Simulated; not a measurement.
**BeS+ (doublet): the correlation ladder at distance S1–Be2 = 2.501 Å, cc-pVDZ**

Aim: climb from Hartree-Fock through coupled cluster and multireference methods for BeS+ (doublet) at one geometry and basis, and see what each rung misses.

Method: cc-pVDZ, core rule «outside noble gas», up to 6 orbitals frozen; program: unnamed code, Gaussian basis.

To be run: UHF; CCSD(T) on ROHF; CCSD(T) on UHF; BCCD(T) on ROHF; CISD; CCSDT(Q) on ROHF; CCSDT(Q) on UHF; CASSCF and MRCISD+Q, 3 electrons in 3 orbitals; CASSCF and NEVPT2, 3 electrons in 3 orbitals; Full CI.

39 further runs of the same task are left out: 22 for a known fault of the program, 12 that didn't finish, 5 set aside as unsound or not needed.

### 1 The system

The geometry derives from a PBE0/def2-TZVP stationary point (not a proven minimum). One bond is set to the value named and the two fragments are kept rigid.

2 atoms, charge 1, spin multiplicity 2.

Atoms are counted from 1 here; the program's logs count them from 0.

No contacts short enough for the rule that draws bonds.

In the tables R marks a restricted open-shell determinant and U an unrestricted one; 'pair' is the active space of 3 electrons in 3 orbitals; energies count from the table's Hartree-Fock row.

### 2 UHF

The input, in.yaml:

```yaml
crystal:
  periodic: [false, false, false]
  atoms:
    - {symbol: S, position_ang: [0.000000, 0.000000, 0.000000]}
    - {symbol: Be, position_ang: [0.000000, 0.000000, 2.501000]}
basis:
  gaussian: {orbitals: cc-pVDZ}
total_charge: 1
magnetization: {spin_polarized: true, initial_magnetization: 1}
hamiltonian: {xc: hf}
output: {orbitals: {seedname: orbitals}}
```

Started as:

```sh
dft run in.yaml --threads 1 --pin off --events-out ev --progress --plain --max-ram 2393MiB
```

The log of the run:

```text
Functional definition: HF
  name "HF"
  cite "Fock, Z. Phys. 61, 126 (1930) doi:10.1007/BF01340294"
  parent pbe
  exchange = exact_x
  correlation = 0
322 factors; integrals over basis functions are off by at most 1.1e-3 eV
mean field evaluation 1: about -11202.1364 eV, gradient 1.7e1 eV
mean field evaluation 2: about -11202.1607 eV, gradient 1.7e1 eV
mean field evaluation 4: about -11205.0490 eV, gradient 1.5e0 eV
mean field evaluation 8: about -11205.1328 eV, gradient 7.0e-1 eV
mean field evaluation 16: about -11205.5410 eV, gradient 4.2e-4 eV
mean field evaluation 32: about -11206.1525 eV, gradient 2.1e-5 eV
mean field evaluation 64: about -11204.9810 eV, gradient 1.9e0 eV
mean field evaluation 96: about -11205.6427 eV, gradient 3.5e-3 eV
mean field evaluation 128: about -11204.2032 eV, gradient 1.3e0 eV
mean field evaluation 160: about -11205.1692 eV, gradient 7.5e-1 eV
mean field evaluation 192: about -11205.0680 eV, gradient 1.0e-3 eV
mean field -11206.15247942 eV, -411.8185078156 hartree, gradient 1.2e-5 eV, S^2 1.761218; 6 other end points of the search recorded, 0 dependent functions left out
reference -11206.15247942 eV, -411.8185078156 hartree; 10, 9 occupied and 22, 23 virtual orbitals, 322 factors
Total energy: -11206.15247942 eV, -411.8185078156 hartree
```

Run time: 0.54 s. Hardware: 1 thread of Arm Neoverse V2, shared host.

From the report: ⟨S²⟩ of the determinant 1.761 (pure doublet: 0.75). The determinant is far from a pure spin state, so its energy mixes those of several spin states (harmless only where they are near-degenerate, as at dissociation).

### 3 CCSD(T) on ROHF

The input, in.yaml:

```yaml
crystal:
  periodic: [false, false, false]
  atoms:
    - {symbol: S, position_ang: [0.000000, 0.000000, 0.000000]}
    - {symbol: Be, position_ang: [0.000000, 0.000000, 2.501000]}
basis:
  gaussian: {orbitals: cc-pVDZ}
total_charge: 1
magnetization: {spin_polarized: false, initial_magnetization: 1}
correlation: {method: ccsd_t, electrons: outside_noble_gas}
output: {forces: true}
```

Launched as before.

The log of the run, cut to the lines that bear on the results:

```text
Functional definition: HF
  name "HF"
  cite "Fock, Z. Phys. 61, 126 (1930) doi:10.1007/BF01340294"
  parent pbe
[...]
322 factors; integrals over basis functions are off by at most 1.1e-3 eV
[...]
mean field -11204.96824757 eV, -411.7749880978 hartree, gradient 2.2e-6 eV, S^2 0.750000; 8 other end points of the search recorded, 0 dependent functions left out
[...]
determinant -11204.96824757 eV, -411.7749880978 hartree, with singles and doubles -11209.17140147 eV, -411.9294511549 hartree
determinant -11203.86919671 eV, -411.7345987237 hartree, with singles and doubles -11207.57302838 eV, -411.8707120272 hartree
determinant -11202.54899771 eV, -411.6860823053 hartree, with singles and doubles -11206.55228853 eV, -411.8332005295 hartree
determinant -11199.11316017 eV, -411.5598176048 hartree, with singles and doubles -11203.34462591 eV, -411.7153211023 hartree
unrestricted determinant -11206.15247942 eV, -411.8185078156 hartree, S^2 1.7612
6 core orbitals not correlated: weight in the atoms' cores, before any rotation towards them, 1.000 or more for the frozen orbitals, at most 0.000 for the correlated occupied ones
reference -11204.96824757 eV, -411.7749880978 hartree; 4, 3 occupied and 22, 23 virtual orbitals, 322 factors
second order -3.42034098 eV of doubles, -0.07654796 eV of singles
cycle   1  -4.18190220 eV  change   -3.3e-2 eV  update   2.8e-2
[...]
cycle  16  -4.20356275 eV  change    1.8e-8 eV  update   1.0e-6
perturbative correction -0.16869266 eV, -0.0061993409 hartree
[...]
Total energy: -11209.34050297 eV, -411.9356655204 hartree
Atom 0 at     0.000000     0.000000     0.000000 Å, force     0.000000     0.000000     2.681630 eV/Å
Atom 1 at     0.000000     0.000000     2.501000 Å, force    -0.000000    -0.000000    -2.681630 eV/Å
Dipole moment:     0.000000     0.000000     1.834486 e Å
```

Run time: 2.3 s. Hardware: 1 thread of Arm Neoverse V2, shared host.

From the report: correlation -4.3723 eV; T1 0.046; largest double amplitude 0.16.

### 4 CCSD(T) on UHF

Edit in.yaml of step 3 so:

```diff
@@ -8,3 +8,3 @@
 total_charge: 1
-magnetization: {spin_polarized: false, initial_magnetization: 1}
+magnetization: {spin_polarized: true, initial_magnetization: 1}
 correlation: {method: ccsd_t, electrons: outside_noble_gas}
```

Launched as before.

The log of the run, cut to the lines that bear on the results:

```text
Functional definition: HF
  name "HF"
  cite "Fock, Z. Phys. 61, 126 (1930) doi:10.1007/BF01340294"
  parent pbe
[...]
322 factors; integrals over basis functions are off by at most 1.1e-3 eV
[...]
mean field -11206.15247942 eV, -411.8185078156 hartree, gradient 6.2e-6 eV, S^2 1.761218; 17 other end points of the search recorded, 0 dependent functions left out
determinant -11206.15247942 eV, -411.8185078156 hartree, with singles and doubles -11209.21638589 eV, -411.9311043017 hartree
determinant -11205.64270057 eV, -411.7997737886 hartree, with singles and doubles -11208.77036492 eV, -411.9147133333 hartree
determinant -11205.54102069 eV, -411.7960371220 hartree, with singles and doubles -11209.13921544 eV, -411.9282683400 hartree
determinant -11205.22314364 eV, -411.7843553556 hartree, with singles and doubles -11209.04083673 eV, -411.9246529889 hartree
[...]
determinant -11205.06802388 eV, -411.7786548097 hartree, with singles and doubles -11209.16833239 eV, -411.9293383683 hartree
[...]
6 core orbitals not correlated: weight in the atoms' cores, before any rotation towards them, 1.000 or more for the frozen orbitals, at most 0.000 for the correlated occupied ones
reference -11205.06802388 eV, -411.7786548097 hartree; 4, 3 occupied and 22, 23 virtual orbitals, 322 factors
second order -3.33707240 eV of doubles, -0.00000000 eV of singles
cycle   1  -4.10030763 eV  change    8.9e-7 eV  update   3.6e-6
[...]
cycle   4  -4.10030760 eV  change    1.4e-7 eV  update   6.2e-7
perturbative correction -0.16974344 eV, -0.0062379563 hartree
[...]
Total energy: -11209.33807492 eV, -411.9355762912 hartree
Atom 0 at     0.000000     0.000000     0.000000 Å, force     0.000000    -0.000000     2.677307 eV/Å
Atom 1 at     0.000000     0.000000     2.501000 Å, force     0.000000    -0.000000    -2.677307 eV/Å
Dipole moment:     0.000000     0.000000     1.833141 e Å
```

Wall time 3.5 s (1 thread of Arm Neoverse V2, shared host).

From the report: ⟨S²⟩ of the determinant 0.774 (pure doublet: 0.75); correlation -4.2701 eV; T1 0.055; largest double amplitude 0.16.

### 5 BCCD(T) on ROHF

The input, in.yaml:

```yaml
crystal:
  periodic: [false, false, false]
  atoms:
    - {symbol: S, position_ang: [0.000000, 0.000000, 0.000000]}
    - {symbol: Be, position_ang: [0.000000, 0.000000, 2.501000]}
basis:
  gaussian: {orbitals: cc-pVDZ}
total_charge: 1
magnetization: {spin_polarized: false, initial_magnetization: 1}
correlation: {method: bccd_t, electrons: outside_noble_gas}
```

The command is unchanged.

The log of the run, cut to the lines that bear on the results:

```text
Functional definition: HF
  name "HF"
  cite "Fock, Z. Phys. 61, 126 (1930) doi:10.1007/BF01340294"
  parent pbe
[...]
322 factors; integrals over basis functions are off by at most 1.1e-3 eV
[...]
mean field -11204.96824757 eV, -411.7749880978 hartree, gradient 2.2e-6 eV, S^2 0.750000; 8 other end points of the search recorded, 0 dependent functions left out
[...]
determinant -11204.96824757 eV, -411.7749880978 hartree, with singles and doubles -11209.17140147 eV, -411.9294511549 hartree
determinant -11203.86919671 eV, -411.7345987237 hartree, with singles and doubles -11207.57302838 eV, -411.8707120272 hartree
determinant -11202.54899771 eV, -411.6860823053 hartree, with singles and doubles -11206.55228853 eV, -411.8332005295 hartree
determinant -11199.11316017 eV, -411.5598176048 hartree, with singles and doubles -11203.34462591 eV, -411.7153211023 hartree
unrestricted determinant -11206.15247942 eV, -411.8185078156 hartree, S^2 1.7612
6 core orbitals not correlated: weight in the atoms' cores, before any rotation towards them, 1.000 or more for the frozen orbitals, at most 0.000 for the correlated occupied ones
reference -11204.96824757 eV, -411.7749880978 hartree; 4, 3 occupied and 22, 23 virtual orbitals, 322 factors
second order -3.42034098 eV of doubles, -0.07654796 eV of singles
cycle   1  -4.17687936 eV  change   -2.8e-2 eV  update   3.0e-2
[...]
cycle  16  -4.18696644 eV  change    9.9e-7 eV  update   4.0e-6
perturbative correction -0.17800129 eV, -0.0065414268 hartree
Total energy: -11209.33321530 eV, -411.9353977033 hartree
```

Wall time 2 s (1 thread of Arm Neoverse V2, shared host).

From the report: correlation -4.3650 eV; largest double amplitude 0.15.

### 6 CISD

Edit in.yaml of step 5 so:

```diff
@@ -9,2 +9,2 @@
 magnetization: {spin_polarized: false, initial_magnetization: 1}
-correlation: {method: bccd_t, electrons: outside_noble_gas}
+correlation: {active_space: {ras: {orbitals: [3, 1, 22], electrons: 7, max_holes: 2, max_particles: 2}, fixed_orbitals: true}}
```

Same command.

The log of the run:

```text
Functional definition: HF
  name "HF"
  cite "Fock, Z. Phys. 61, 126 (1930) doi:10.1007/BF01340294"
  parent pbe
  exchange = exact_x
  correlation = 0
322 factors; integrals over basis functions are off by at most 1.1e-3 eV
mean field evaluation 1: about -11202.1684 eV, gradient 2.3e1 eV
mean field evaluation 2: about -11202.1899 eV, gradient 2.2e1 eV
mean field evaluation 4: about -11204.2969 eV, gradient 8.8e0 eV
mean field evaluation 8: about -11204.9111 eV, gradient 1.8e0 eV
mean field evaluation 16: about -11204.9682 eV, gradient 8.1e-4 eV
mean field evaluation 32: about -11199.1132 eV, gradient 7.2e-6 eV
mean field evaluation 64: about -11199.4059 eV, gradient 2.1e0 eV
mean field evaluation 96: about -11203.8345 eV, gradient 1.7e0 eV
mean field -11204.96824757 eV, -411.7749880978 hartree, gradient 2.2e-6 eV, S^2 0.750000; 7 other end points of the search recorded, 0 dependent functions left out
reference -11204.96824757 eV, -411.7749880978 hartree; 10, 9 occupied and 22, 23 virtual orbitals, 322 factors
state -11208.93783171 eV, -411.9208676244 hartree
Total energy: -11208.93783171 eV, -411.9208676244 hartree
```

Run time: 0.87 s. Hardware: 1 thread of Arm Neoverse V2, shared host.

From the report: 3,204 determinants.

### 7 CCSDT(Q) on ROHF

Edit in.yaml of step 6 so:

```diff
@@ -9,2 +9,2 @@
 magnetization: {spin_polarized: false, initial_magnetization: 1}
-correlation: {active_space: {ras: {orbitals: [3, 1, 22], electrons: 7, max_holes: 2, max_particles: 2}, fixed_orbitals: true}}
+correlation: {method: ccsdt_q, electrons: outside_noble_gas}
```

Same command.

The log of the run, cut to the lines that bear on the results:

```text
Functional definition: HF
  name "HF"
  cite "Fock, Z. Phys. 61, 126 (1930) doi:10.1007/BF01340294"
  parent pbe
[...]
580 factors; integrals over basis functions are off by at most 1.3e-7 eV
[...]
mean field -11204.96825121 eV, -411.7749882318 hartree, gradient 2.1e-6 eV, S^2 0.750000; 8 other end points of the search recorded, 0 dependent functions left out
[...]
determinant -11204.96825121 eV, -411.7749882318 hartree, with singles and doubles -11209.17143250 eV, -411.9294522950 hartree
determinant -11203.86922208 eV, -411.7345996561 hartree, with singles and doubles -11207.57307527 eV, -411.8707137504 hartree
determinant -11202.54901636 eV, -411.6860829908 hartree, with singles and doubles -11206.55233237 eV, -411.8332021406 hartree
determinant -11199.11317567 eV, -411.5598181745 hartree, with singles and doubles -11203.34474002 eV, -411.7153252960 hartree
unrestricted determinant -11206.15251354 eV, -411.8185090697 hartree, S^2 1.7612
6 core orbitals not correlated: weight in the atoms' cores, before any rotation towards them, 1.000 or more for the frozen orbitals, at most 0.000 for the correlated occupied ones
reference -11204.96825121 eV, -411.7749882318 hartree; 4, 3 occupied and 22, 23 virtual orbitals, 580 factors
second order -3.42037772 eV of doubles, -0.07654800 eV of singles
cycle   1  -3.92894689 eV  change   -4.3e-1 eV  update   8.9e-2
[...]
cycle  31  -4.41506076 eV  change   -1.4e-7 eV  update   2.5e-7
perturbative correction -0.01697240 eV, -0.0006237241 hartree
Total energy: -11209.40028437 eV, -411.9378624463 hartree
```

It took 6.5 s on 1 thread of Arm Neoverse V2, shared host.

From the report: correlation -4.4320 eV; T1 0.048; largest double amplitude 0.19.

(Part 1 of 2 ends here.)
